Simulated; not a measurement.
# C2H6AlS radical: single points with varied inputs, part 2 of 2

Gaussian basis; the settings change from run to run. Earlier steps stand in the parts before.

## 7. SPW92/def2-SVPD

This run has restricted open-shell orbitals, the search for lower states set to light.

in.yaml reads:

```yaml
crystal:
  periodic: [false, false, false]
  atoms:
    - {symbol: C, position_ang: [2.132626, -1.266462, 0.396716]}
    - {symbol: Al, position_ang: [0.815801, 0.193136, 0.385154]}
    - {symbol: S, position_ang: [-1.136044, -0.292997, -0.481097]}
    - {symbol: C, position_ang: [-2.074877, 1.263080, -0.375135]}
    - {symbol: H, position_ang: [2.690130, -1.263737, -0.545558]}
    - {symbol: H, position_ang: [2.853248, -1.169982, 1.211241]}
    - {symbol: H, position_ang: [1.624782, -2.231237, 0.486707]}
    - {symbol: H, position_ang: [-2.980302, 1.086308, 0.204350]}
    - {symbol: H, position_ang: [-1.493546, 2.051848, 0.101871]}
    - {symbol: H, position_ang: [-2.348618, 1.578844, -1.381149]}
basis:
  gaussian: {orbitals: def2-SVPD}
magnetization: {spin_polarized: false, initial_magnetization: 1}
hamiltonian: {xc: {name: SPW92}}
scf: {lower_state_search: light}
output: {forces: true}
```

The run is started by

```bash
dft run in.yaml --threads 4 --pin off --events-out ev --progress --plain --max-ram 10444MiB
```

The program printed, shortened:

```text
Functional definition: SPW92
  name "SPW92"
  cite "Dirac, Proc. Camb. Phil. Soc. 26, 376 (1930) doi:10.1017/S0305004100016108"
  cite "Slater, Phys. Rev. 81, 385 (1951) doi:10.1103/PhysRev.81.385"
  cite "Perdew & Wang, Phys. Rev. B 45, 13244 (1992) doi:10.1103/PhysRevB.45.13244"
[...]
1221 factors; their error is unknown
[...]
mean field -19510.52329104 eV, -716.9985062380 hartree, gradient 4.4e-5 eV, S^2 0.750000; 2 other end points of the search recorded, 0 dependent functions left out
[...]
reference -19510.52334455 eV, -716.9985082044 hartree; 24, 23 occupied and 115, 116 virtual orbitals, 1221 factors
Total energy: -19510.52334455 eV, -716.9985082044 hartree
Atom 0 at     2.132626    -1.266462     0.396716 Å, force    -0.424863     0.466595    -0.004068 eV/Å
Atom 1 at     0.815801     0.193136     0.385154 Å, force     0.133860    -0.023162     0.042848 eV/Å
Atom 2 at    -1.136044    -0.292997    -0.481097 Å, force    -0.043814    -0.064397    -0.036993 eV/Å
Atom 3 at    -2.074877     1.263080    -0.375135 Å, force     0.306071    -0.529780    -0.040336 eV/Å
Atom 4 at     2.690130    -1.263737    -0.545558 Å, force     0.268292     0.018062    -0.478998 eV/Å
Atom 5 at     2.853248    -1.169982     1.211241 Å, force     0.369371     0.066301     0.428486 eV/Å
Atom 6 at     1.624782    -2.231237     0.486707 Å, force    -0.286805    -0.491469     0.046518 eV/Å
Atom 7 at    -2.980302     1.086308     0.204350 Å, force    -0.502244    -0.088316     0.324094 eV/Å
Atom 8 at    -1.493546     2.051848     0.101871 Å, force     0.332554     0.461691     0.275435 eV/Å
Atom 9 at    -2.348618     1.578844    -1.381149 Å, force    -0.152422     0.184475    -0.556987 eV/Å
Dipole moment:     0.077470     0.203738     0.084434 e Å
```

Run time: 1.9 s. Hardware: 4 threads of Arm Neoverse V1, shared host.

Largest force 0.632 eV/Å, dipole 1.12 D.

## 8. B3LYP5/aug-cc-pVTZ

Set apart from the defaults: high accuracy.

Changes to in.yaml since step 7:

```diff
@@ -14,6 +14,6 @@
 basis:
-  gaussian: {orbitals: def2-SVPD}
-magnetization: {spin_polarized: false, initial_magnetization: 1}
-hamiltonian: {xc: {name: SPW92}}
-scf: {lower_state_search: light}
+  gaussian: {orbitals: aug-cc-pVTZ}
+magnetization: {spin_polarized: true, initial_magnetization: 1}
+hamiltonian: {xc: {name: B3LYP5}}
+accuracy: high
 output: {forces: true}
```

Launched as before.

The program printed, shortened:

```text
Functional definition: B3LYP5
  name "B3LYP5"
  cite "Stephens, Devlin, Chabalowski & Frisch, J. Phys. Chem. 98, 11623 (1994) doi:10.1021/j100096a001"
  cite "Becke, Phys. Rev. A 38, 3098 (1988) doi:10.1103/PhysRevA.38.3098"
  cite "Lee, Yang & Parr, Phys. Rev. B 37, 785 (1988) doi:10.1103/PhysRevB.37.785"
  cite "Vosko, Wilk & Nusair, Can. J. Phys. 58, 1200 (1980) doi:10.1139/p80-159"
[...]
5017 factors; integrals over basis functions are off by at most 3.6e-9 eV
[...]
mean field -19602.42682436 eV, -720.3758987932 hartree, gradient 1.9e-8 eV, S^2 0.752285; 0 other end points of the search recorded, 0 dependent functions left out
[...]
reference -19602.42687405 eV, -720.3759006193 hartree; 24, 23 occupied and 306, 307 virtual orbitals, 5017 factors
Total energy: -19602.42687405 eV, -720.3759006193 hartree
Atom 0 at     2.132626    -1.266462     0.396716 Å, force     0.159068    -0.144439     0.005898 eV/Å
Atom 1 at     0.815801     0.193136     0.385154 Å, force     0.143327     0.130297     0.095853 eV/Å
Atom 2 at    -1.136044    -0.292997    -0.481097 Å, force     0.003138    -0.377893    -0.108691 eV/Å
Atom 3 at    -2.074877     1.263080    -0.375135 Å, force    -0.280880     0.378146     0.009323 eV/Å
Atom 4 at     2.690130    -1.263737    -0.545558 Å, force    -0.012762    -0.005173     0.043752 eV/Å
Atom 5 at     2.853248    -1.169982     1.211241 Å, force    -0.025421    -0.017654    -0.040380 eV/Å
Atom 6 at     1.624782    -2.231237     0.486707 Å, force     0.029425     0.034321     0.002153 eV/Å
Atom 7 at    -2.980302     1.086308     0.204350 Å, force     0.043879     0.036300    -0.040857 eV/Å
Atom 8 at    -1.493546     2.051848     0.101871 Å, force    -0.060039    -0.035358    -0.035240 eV/Å
Atom 9 at    -2.348618     1.578844    -1.381149 Å, force     0.000266     0.001453     0.068189 eV/Å
Dipole moment:     0.081885     0.235416     0.097822 e Å
```

Run time: 55 s. Hardware: 4 threads of Arm Neoverse V1, shared host; peak memory 3.7 GiB.

Largest force 0.471 eV/Å, dipole 1.29 D, ⟨S²⟩ 0.752.

## 9. r2SCAN50/def2-SVPD

Options: the search for lower states set to light.

Changes to in.yaml since step 8:

```diff
@@ -14,6 +14,6 @@
 basis:
-  gaussian: {orbitals: aug-cc-pVTZ}
+  gaussian: {orbitals: def2-SVPD}
 magnetization: {spin_polarized: true, initial_magnetization: 1}
-hamiltonian: {xc: {name: B3LYP5}}
-accuracy: high
+hamiltonian: {xc: {name: r2SCAN50}}
+scf: {lower_state_search: light}
 output: {forces: true}
```

Same command.

The program printed, shortened:

```text
Functional definition: r2SCAN50
  name "r2SCAN50"
  cite "Bursch, Neugebauer, Ehlert & Grimme, J. Chem. Phys. 156, 134105 (2022) doi:10.1063/5.0086040"
  cite "Furness, Kaplan, Ning, Perdew & Sun, J. Phys. Chem. Lett. 11, 8208 (2020) doi:10.1021/acs.jpclett.0c02405"
  cite "Furness, Kaplan, Ning, Perdew & Sun, J. Phys. Chem. Lett. 11, 9248 (2020) doi:10.1021/acs.jpclett.0c03077"
  parent r2scan
[...]
1335 factors; integrals over basis functions are off by at most 1.2e-3 eV
[...]
mean field -19594.08343371 eV, -720.0692848420 hartree, gradient 3.4e-5 eV, S^2 0.753951; 0 other end points of the search recorded, 0 dependent functions left out
[...]
reference -19594.08344928 eV, -720.0692854141 hartree; 24, 23 occupied and 115, 116 virtual orbitals, 1335 factors
Total energy: -19594.08344928 eV, -720.0692854141 hartree
Atom 0 at     2.132626    -1.266462     0.396716 Å, force    -0.103045     0.135094     0.004006 eV/Å
Atom 1 at     0.815801     0.193136     0.385154 Å, force     0.096699    -0.115091    -0.000069 eV/Å
Atom 2 at    -1.136044    -0.292997    -0.481097 Å, force    -0.065989     0.110563     0.005810 eV/Å
Atom 3 at    -2.074877     1.263080    -0.375135 Å, force     0.040799    -0.110363    -0.015641 eV/Å
Atom 4 at     2.690130    -1.263737    -0.545558 Å, force    -0.010305    -0.026311     0.043278 eV/Å
Atom 5 at     2.853248    -1.169982     1.211241 Å, force     0.000128    -0.033425    -0.033281 eV/Å
Atom 6 at     1.624782    -2.231237     0.486707 Å, force     0.039481     0.022379    -0.008809 eV/Å
Atom 7 at    -2.980302     1.086308     0.204350 Å, force     0.047011     0.029061    -0.028254 eV/Å
Atom 8 at    -1.493546     2.051848     0.101871 Å, force    -0.055903    -0.012171    -0.025656 eV/Å
Atom 9 at    -2.348618     1.578844    -1.381149 Å, force     0.011123     0.000265     0.058616 eV/Å
Dipole moment:     0.101888     0.264197     0.113607 e Å
```

It took 7 s on 4 threads of Arm Neoverse V1, shared host; peak memory 0.51 GiB.

Largest force 0.170 eV/Å, dipole 1.47 D, ⟨S²⟩ 0.754.

## 10. r2SCAN50/def2-SVPD

Options: finite nuclei, D3(BJ) dispersion.

Changes to in.yaml since step 9:

```diff
@@ -14,6 +14,4 @@
 basis:
-  gaussian: {orbitals: def2-SVPD}
+  gaussian: {orbitals: def2-SVPD, nuclear_model: gaussian}
 magnetization: {spin_polarized: true, initial_magnetization: 1}
-hamiltonian: {xc: {name: r2SCAN50}}
-scf: {lower_state_search: light}
-output: {forces: true}
+hamiltonian: {xc: {name: r2SCAN50}, dispersion: d3bj}
```

Launched as before.

The program printed, shortened:

```text
Warning: the engine holds no damping parameters fitted to this dispersion correction and functional, so the run takes those fitted to r2scan50 beside the three-body term, which d3bj leaves out (hamiltonian.dispersion, under Limitations)
Functional definition: r2SCAN50
  name "r2SCAN50"
  cite "Bursch, Neugebauer, Ehlert & Grimme, J. Chem. Phys. 156, 134105 (2022) doi:10.1063/5.0086040"
  cite "Furness, Kaplan, Ning, Perdew & Sun, J. Phys. Chem. Lett. 11, 8208 (2020) doi:10.1021/acs.jpclett.0c02405"
  cite "Furness, Kaplan, Ning, Perdew & Sun, J. Phys. Chem. Lett. 11, 9248 (2020) doi:10.1021/acs.jpclett.0c03077"
  parent r2scan
[...]
1321 factors; their error is unknown
[...]
mean field -19594.07096178 eV, -720.0688265070 hartree, gradient 5.6e-5 eV, S^2 0.753951; 0 other end points of the search recorded, 0 dependent functions left out
reference -19594.07097735 eV, -720.0688270791 hartree; 24, 23 occupied and 115, 116 virtual orbitals, 1321 factors
Total energy: -19594.14997561 eV, -720.0717302119 hartree
```

Run time: 6 s. Hardware: 4 threads of Arm Neoverse V1, shared host; peak memory 0.51 GiB.

⟨S²⟩ 0.754.

## 11. All runs side by side

```
             level  charge  multiplicity               geometry  functions  energy (eV)    time
  wPBEh/def2-TZVPP       0             2  relaxed, point charge        230   -19597.393     5 s
 wB97X/aug-cc-pVTZ       0             2                relaxed        330   -19605.025    31 s
  SVWN5/cc-pVTZ-DK       0             2                relaxed        212   -19561.156   1.6 s
B3LYP5/def2-mTZVPP       0             2  relaxed, point charge        117   -19602.315   4.5 s
     PBEsol/STO-3G      -1             1                 shaken         34   -19314.319  0.45 s
   SPW92/def2-SVPD       0             2                relaxed        139   -19510.523   1.9 s
B3LYP5/aug-cc-pVTZ       0             2                relaxed        330   -19602.427    55 s
r2SCAN50/def2-SVPD       0             2                relaxed        139   -19594.083     7 s
r2SCAN50/def2-SVPD       0             2                relaxed        139   -19594.150     6 s
```

## 12. Summary of results

This closing draws on all 2 parts.

| quantity | value |
| --- | --- |
| runs | 9 |
| quickest | PBEsol/STO-3G, 0.45 s |
| slowest | B3LYP5/aug-cc-pVTZ, 55 s |
| spread of total energies, same state and geometry | 94.5 eV |
| dipole, same state and geometry | 1.12 to 1.47 D |

**Reading.** Run time spans a factor of 121, from PBEsol/STO-3G to B3LYP5/aug-cc-pVTZ. The jobs differ in tasks and options as well as level. The totals spread over 95 eV; they can't be compared across methods or bases. Some of these runs are scalar-relativistic and others not, which shifts the totals of all-electron atoms past neon by eV; core potentials, where a basis has them, take the core out of the total altogether. At the PBE0-D4/def2-TZVP geometry and in the same state, runs without warnings or point charges leave forces up to 0.63 eV/Å (SPW92/def2-SVPD). At that geometry and state the dipole changes by 31 % between the lowest and highest value.
